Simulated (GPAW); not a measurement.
Runs of GPAW 26.7.0 on Ti3As. The structure is cubic, space group Pm-3n (No. 223). Conventional cell: a = 5.022 Å, b = 5.022 Å, c = 5.022 Å, α = 90.00°, β = 90.00°, γ = 90.00°. As (site symmetry m-3) is surrounded by 12 Ti at 2.81 Å. Around Ti (site symmetry -4m2) lie 2 Ti at 2.51 Å and 4 As at 2.81 Å. The cell comes from a database or a generator and needn't be the stable form of this composition.

| level | gap on the mesh (eV) | pressure (GPa) | relaxed volume (Å³/atom) |
| --- | --- | --- | --- |
| PBEsol+D4 | none | 0.0 | (b) |
| PBEsol+D3(BJ)+ATM | none | 0.0 | (a) |
| PBEsol+D3 | none | 0.0 | 14.56 |
| PBEsol+D3(BJ) | none | 0.1 | 14.49 |
| PBEsol | none | 0.0 | 15.23 |

Alike in all rows: task relaxation of cell and atoms; potentials or basis PAW data sets generated in the run's folder for this functional, pw; no spin polarisation; cell relaxed; k mesh 4 × 4 × 4; cutoff (eV) 600; smearing fermi-dirac 0.05 eV.

Question: Estimate the missing entries.

Answer: (a) 14.65; (b) 15.03.

Caveats: the real-space grid changes only in steps as the cell moves; pairwise dispersion overbinds metals, which lowers pressure and volume (some runs).

A k mesh can miss the band edges, and the runs leave out spin-orbit coupling on As.

A gap of «none» marks a metal or a gap under the smearing width.

Time and hardware: 5 timed runs behind this (inputs of 8 atoms) needed 4.8 to 5.1 min of wall time each (median 4.9 min), on one thread of Arm Neoverse V1. Of these: PBEsol+D3 cell relaxation, 4.8 min; PBEsol cell relaxation, 4.9 min; PBEsol+D4 cell relaxation, 5 min; PBEsol+D3(BJ) cell relaxation, 5.1 min. Each time covers all that its run computed. The hosts were shared with other jobs.
